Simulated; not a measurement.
Debugging a calculation of the elastic constants of GePbO3, space group Pm-3m (unnamed code through its Python package).

`gepbo3_elastic.py`
```python
# -*- coding: utf-8 -*-
"""Elastic constants of GePbO3."""

import warnings

import dft as az
import numpy as np


def main():
    warnings.simplefilter("ignore", az.DeckWarning)

    system = (
        az.Lattice.of([3.888437, 0.0, 0.0], [0.0, 3.888437, 0.0], [0.0, 0.0, 3.888437])
        .atom("Ge", [0.5, 0.5, 0.5])
        .atom("Pb", [0.0, 0.0, 0.0])
        .atom("O", [0.0, 0.5, 0.5])
        .atom("O", [0.5, 0.5, 0.0])
        .atom("O", [0.5, 0.0, 0.5])
    )

    calc = (
        system.calculation()
        .functional("LDA")
        .basis(450)
        .occupations("fixed")  # no smearing
        .kpoints(6, 6, 6)
    )
    out = calc.elastic(az.ElasticMode.RELAXED_ION).run(threads=1, backend="cpu")
    elastic = out.elastic

    C = np.asarray(elastic.c_gpa)
    for i in range(6):
        for j in range(i, 6):
            if abs(C[i, j]) > 0.05:
                print(f"C{i + 1}{j + 1} = {C[i, j]:.1f} GPa")
    print("smallest eigenvalue of C:", round(elastic.stability.min_eigenvalue_gpa, 1), "GPa; stable:", elastic.stability.stable)
    # averaged moduli need a positive definite tensor
    if elastic.stability.min_eigenvalue_gpa > 0:
        for name, value in elastic.moduli.to_plain().items():
            print(f"{name:14s} {value:9.3f}")


if __name__ == "__main__":
    main()
```

```console
$ python gepbo3_elastic.py
RunWarning: iter 1: σ=0 fill of 23 bands saw a band overlap (occupied 10.6910 eV > unoccupied 9.8789 eV) — on an unconverged iterate often a transient of an unconverged empty band; one that stands at the close is told there (band_overlap_at_count); if the run [...]
RunWarning: the bands overlap at the fill by count (23 filled at each k-point of a channel): the highest filled level, 10.517620 eV at k-index 3, stands 0.7129 eV over the lowest empty one, 9.804711 eV at k-index 0, so that a fill of the lowest levels lies [...]
C11 = 224.9 GPa
C12 = 99.5 GPa
C13 = 99.5 GPa
C22 = 224.9 GPa
C23 = 99.5 GPa
C33 = 224.9 GPa
C44 = 131.7 GPa
C55 = 131.7 GPa
C66 = 131.7 GPa
smallest eigenvalue of C: 125.3 GPa; stable: True
k_voigt_gpa      141.300
k_reuss_gpa      141.300
k_hill_gpa       141.300
g_voigt_gpa      104.115
g_reuss_gpa       91.434
g_hill_gpa        97.775
youngs_gpa       238.348
poisson            0.219
```
(Warnings from the package without file and line, shortened, repeats left out.)

No error stopped it. What is wrong with the input all the same?

The fault: fixed occupations, though the bands overlap at this level of theory. The change:

```diff
--- before
+++ after
@@ -25,3 +25,3 @@
         .basis(450)
-        .occupations("fixed")  # no smearing
+        .occupations("fermi_dirac", width=0.1)  # the run then minimises F = E - TS
         .kpoints(6, 6, 6)
```

With that change:

Output of `python gepbo3_elastic.py`:
```text
C11 = 221.6 GPa
C12 = 99.3 GPa
C13 = 99.3 GPa
C22 = 221.6 GPa
C23 = 99.3 GPa
C33 = 221.6 GPa
C44 = 130.7 GPa
C55 = 130.7 GPa
C66 = 130.7 GPa
smallest eigenvalue of C: 122.3 GPa; stable: True
k_voigt_gpa      140.088
k_reuss_gpa      140.088
k_hill_gpa       140.088
g_voigt_gpa      102.873
g_reuss_gpa       89.820
g_hill_gpa        96.346
youngs_gpa       235.134
poisson            0.220
```

Caveats:
- For a metal this k-point mesh is coarse: on a finer one energies can move by several to tens of meV an atom and pressures by half a GPa or more, differences at one mesh by less.
- A positive definite tensor excludes instabilities under uniform strain alone; phonons elsewhere in the zone can still be imaginary.
- Spin-orbit coupling, which matters for elements this heavy, is left out.
- At these settings the cell as given stands under about -11 GPa, so it isn't at this functional's equilibrium volume.
- The structure comes from a database of computed cells and needn't be a stable or known phase.
- The constants belong to the cell that was strained; where it wasn't relaxed first it may be under stress.
- Hardware and time: 14 s on 1 thread of AMD EPYC 9R45 96-Core Processor (Zen 5) (shared host), peak memory 0.51 GiB.

(A comment or docstring line of the script was reworded after the run, the code is as it ran; lines on the test bed's own set-up are left out of the output.)
